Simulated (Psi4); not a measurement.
# BLYP/def2-TZVPP run of SeO2 (SMILES O=[Se]=O)

What is the vertical ionisation energy of SeO2 at BLYP/def2-TZVPP? 

Program for the calculation: Psi4 1.11.

2 further runs of the same task are left out: 2 set aside as unsound or not needed.

**The experiment to reproduce.**

From NIST CCCBDB, for the gas: dipole moment 2.62 D.

The runs below are set against these values where they give the same quantity.

### Step 1. The molecule

The species is SeO2 (3 atoms), meant as a singlet with charge 0. As SMILES, `O=[Se]=O`. Geometry: relaxed at PBE0-D4/def2-TZVP.

Bond lengths: O1–Se2 1.599 Å, Se2–O3 1.599 Å. Angles: O1–Se2–O3 113.8°.

### Step 2. The energy at BLYP/def2-TZVPP

Contents of job.in:

```
memory 1600 MB

molecule {
  O
  Se 1 1.599088
  O 2 1.599079 1 113.79428
  units angstrom
  symmetry c1
}

set basis def2-TZVPP
set puream true
set e_convergence 1e-09
set d_convergence 1e-08
set scf_type pk
set dft_radial_points 99
set dft_spherical_points 590

e_tot, wfn = energy('blyp', return_wfn=True)
oeprop(wfn, 'LOWDIN_CHARGES', 'MULLIKEN_CHARGES', 'QUADRUPOLE')
```

Launch:

```
psi4 -i job.in -o job.out -n 1
```

job.out:

```text
[...]
  Running in c1 symmetry.
[...]
  Nuclear repulsion =  192.664791919719107
[...]
  Multiplicity = 1
[...]
  Nalpha       = 25
  Nbeta        = 25
[...]
    Number of basis functions: 110
[...]
   @RKS iter   1: -2551.27614867143802   -1.62463e+00   1.96595e-02 ADIIS/DIIS
[...]
   @RKS iter  13: -2552.04801848624311    4.54747e-13   1.06354e-09 DIIS
[...]
    Orbital Energies [Eh]
    ---------------------
    Doubly Occupied:
       1A   -452.357843     2A    -57.555318     3A    -51.716029
       4A    -51.713961     5A    -51.713406     6A    -18.811017
       7A    -18.810998     8A     -7.660656     9A     -5.655308
      10A     -5.651892    11A     -5.648067    12A     -2.098961
      13A     -2.096989    14A     -2.094667    15A     -2.094234
      16A     -2.091363    17A     -0.977842    18A     -0.900346
      19A     -0.582116    20A     -0.401315    21A     -0.398786
      22A     -0.393401    23A     -0.304523    24A     -0.283552
      25A     -0.274329
[...]
  @RKS Final Energy: -2552.04801848624311
   => Energetics <=
    Nuclear Repulsion Energy =            192.6647919197191072
    One-Electron Energy =               -3931.2859022807042493
    Two-Electron Energy =                1290.9062839191678904
    DFT Exchange-Correlation Energy =    -104.3331920444254877
    Empirical Dispersion Energy =           0.0000000000000000
    VV10 Nonlocal Energy =                  0.0000000000000000
    Total Energy =                      -2552.0480184862431088
[...]
 Multipole Moments:
 ------------------------------------------------------------------------------------
     Multipole            Electronic (a.u.)      Nuclear  (a.u.)        Total (a.u.)
 ------------------------------------------------------------------------------------
 L = 1.  Multiply by 2.5417464519 to convert [e a0] to [Debye]
 Dipole X            :         -3.2357342            2.3597260           -0.8760082
 Dipole Y            :         -2.1096098            1.5384684           -0.5711414
 Dipole Z            :         -0.0000000            0.0000000           -0.0000000
 Magnitude           :                                                    1.0457499
 L = 2.  Multiply by 1.3450342976 to convert [e a0^2] to [Debye ang]
 Quadrupole XX       :        -73.8516930           51.4860294          -22.3656636
 Quadrupole XY       :         35.0510149          -33.2749531            1.7760617
[...]
  Mulliken Charges: (a.u.)
   Center  Symbol    Alpha    Beta     Spin     Total
       1     O     4.20980  4.20980  0.00000 -0.41960
       2    SE    16.58041 16.58041  0.00000  0.83919
       3     O     4.20980  4.20980  0.00000 -0.41959
   Total alpha = 25.00000, Total beta = 25.00000, Total charge =  0.00000
  Lowdin Charges: (a.u.)
   Center  Symbol    Alpha    Beta     Spin     Total
       1     O     4.15131  4.15131  0.00000 -0.30263
       2    SE    16.69738 16.69738  0.00000  0.60525
       3     O     4.15131  4.15131  0.00000 -0.30262
[...]
```

Wall time 24 s (1 thread of Intel Xeon Platinum 8488C (Sapphire Rapids), shared host); peak memory 0.55 GiB.

### Step 3. The doublet cation: energy and forces at UBLYP/def2-TZVPP

Contents of o2se.json:

```json
{
 "schema_name": "qcschema_input",
 "schema_version": 1,
 "molecule": {
  "schema_name": "qcschema_molecule",
  "schema_version": 2,
  "symbols": ["O", "Se", "O"],
  "geometry": [0.85037676, -2.44031673, 0.17922163, -0.97487191, -0.12793446, -0.49372874, 0.12449516, 2.56827008, 0.31452602],
  "molecular_charge": 1,
  "molecular_multiplicity": 2,
  "fix_symmetry": "c1",
  "fix_com": true,
  "fix_orientation": true
 },
 "driver": "gradient",
 "model": {
  "method": "blyp",
  "basis": "def2-TZVPP"
 },
 "keywords": {
  "reference": "uks",
  "puream": true,
  "e_convergence": 1e-09,
  "d_convergence": 1e-08,
  "scf_type": "pk",
  "dft_radial_points": 99,
  "dft_spherical_points": 590,
  "maxiter": 100,
  "scf_properties": ["DIPOLE", "MULLIKEN_CHARGES", "MAYER_INDICES"]
 }
}
```

Launch:

```
psi4 --qcschema o2se.json -n 1 --memory 1600MB
```

stdout:

```text
[...]
  Running in c1 symmetry.
[...]
  Nuclear repulsion =  192.664803194929334
[...]
  Multiplicity = 2
[...]
  Nalpha       = 25
  Nbeta        = 24
[...]
    Number of basis functions: 110
[...]
   @UKS iter   1: -2551.04642123174517   -1.39490e+00   1.84548e-02 DIIS/ADIIS
[...]
   @UKS iter  16: -2551.63030252116869   -2.27374e-12   3.39180e-09 DIIS
[...]
   @S^2 Observed:                7.557729528E-01
[...]
    Orbital Energies [Eh]
    ---------------------
    Alpha Occupied:
       1A   -452.684994     2A    -57.881776     3A    -52.042163
       4A    -52.040624     5A    -52.040425     6A    -19.158638
       7A    -19.158618     8A     -7.984996     9A     -5.978707
      10A     -5.975724    11A     -5.973922    12A     -2.422284
      13A     -2.419756    14A     -2.419440    15A     -2.418771
      16A     -2.416866    17A     -1.304874    18A     -1.232111
      19A     -0.896172    20A     -0.727981    21A     -0.700359
      22A     -0.698573    23A     -0.614649    24A     -0.611149
      25A     -0.604382
    Alpha Virtual:
[...]
  @UKS Final Energy: -2551.63030252116869
   => Energetics <=
    Nuclear Repulsion Energy =            192.6648031949293340
    One-Electron Energy =               -3915.2456219688492638
    Two-Electron Energy =                1274.9168453415518343
    DFT Exchange-Correlation Energy =    -103.9663290888008049
    Empirical Dispersion Energy =           0.0000000000000000
    VV10 Nonlocal Energy =                  0.0000000000000000
    Total Energy =                      -2551.6303025211686872
[...]
 Multipole Moments:
 ------------------------------------------------------------------------------------
     Multipole            Electronic (a.u.)      Nuclear  (a.u.)        Total (a.u.)
 ------------------------------------------------------------------------------------
 L = 1.  Multiply by 2.5417464519 to convert [e a0] to [Debye]
 Dipole X            :         24.2319473          -25.3466696           -1.1147223
 Dipole Y            :          3.1798424           -3.3261448           -0.1463025
 Dipole Z            :         12.2722370          -12.8367960           -0.5645590
 Magnitude           :                                                    1.2580688
[...]
  Mulliken Charges: (a.u.)
   Center  Symbol    Alpha    Beta     Spin     Total
       1     O     4.27428  3.83044  0.44384 -0.10471
       2    SE    16.45146 16.33911  0.11235  1.20944
       3     O     4.27426  3.83046  0.44380 -0.10472
   Total alpha = 25.00000, Total beta = 24.00000, Total charge =  1.00000
  Mayer Bond Indices:
  Total Bond Index:
  Irrep: 1 Size: 3 x 3
[...]
  -Total Gradient:
     Atom            X                  Y                   Z
    ------   -----------------  -----------------  -----------------
       1       -0.016406549046     0.040929884055    -0.004063863335
       2        0.020518979802     0.002697064709     0.010392484544
       3       -0.004153616244    -0.043632345858    -0.006349479302
[...]
```

The result, in JSON:

```text
{
 "driver": "gradient",
 "model": {
  "method": "blyp",
  "basis": "def2-TZVPP"
 },
 "success": true,
 "return_result": [-0.01640654904613803, 0.040929884055384724, -0.0040638633346338215, 0.02051897980154771, 0.0026970647089334804, 0.010392484544315017, -0.0041536162435846236, -0.04363234585823944, -0.006349479301836561],
 "properties": {
  "calcinfo_nbasis": 110,
  "calcinfo_nmo": 110,
  "calcinfo_nalpha": 25,
  "calcinfo_nbeta": 24,
  "calcinfo_natom": 3,
  "nuclear_repulsion_energy": 192.66480319492933,
  "return_energy": -2551.6303025211687,
  "return_gradient": [-0.01640654904613803, 0.040929884055384724, -0.0040638633346338215, 0.02051897980154771, 0.0026970647089334804, 0.010392484544315017, -0.0041536162435846236, -0.04363234585823944, -0.006349479301836561],
  "scf_one_electron_energy": -3915.2456219688493,
  "scf_two_electron_energy": 1274.9168453415518,
  "scf_xc_energy": -103.9663290888008,
  "scf_dipole_moment": [-1.1147223005801905, -0.14630246862526253, -0.5645589757130214],
  "scf_total_energy": -2551.6303025211687,
  "scf_total_gradient": [-0.01640654904613803, 0.040929884055384724, -0.0040638633346338215, 0.02051897980154771, 0.0026970647089334804, 0.010392484544315017, -0.0041536162435846236, -0.04363234585823944, -0.006349479301836561],
  "scf_iterations": 16
 }
}
```

Run time: 58 s. Hardware: 1 thread of Intel Xeon Platinum 8488C (Sapphire Rapids), shared host; peak memory 0.55 GiB.

### Step 4. Results

At BLYP/def2-TZVPP:

| quantity | value |
| --- | --- |
| singlet SeO2: total energy | -2552.04802 Eh |
| singlet SeO2: dipole moment | 2.66 D |
| singlet SeO2: HOMO energy | -7.46 eV |
| singlet SeO2: LUMO energy | -4.71 eV |
| singlet SeO2: HOMO–LUMO gap | 2.76 eV |
| doublet cation: total energy | -2551.63030 Eh |
| doublet cation: HOMO energy (highest over α and β) | -15.83 eV |
| doublet cation: LUMO energy (lowest over α and β) | -15.30 eV |
| doublet cation: ⟨S²⟩ | 0.756 |
| doublet cation: largest force on an atom | 2.277 eV/Å |
| vertical ionisation energy (to the doublet cation) | 11.367 eV |

In words: The vertical ionisation energy comes to 11.37 eV (262 kcal/mol). −ε(HOMO) before ionisation, 7.46 eV, is 3.90 eV below this ionisation energy. Mulliken charges (singlet SeO2) run from -0.42 on O1 to +0.84 on Se2; they depend strongly on the basis. At BLYP/def2-TZVPP: The measured dipole moment is 2.62 D (NIST CCCBDB); the computed value is 0.04 D (1.5 %) too high. Mulliken charges (doublet cation) run from -0.10 on O3 to +1.21 on Se2; they depend strongly on the basis.
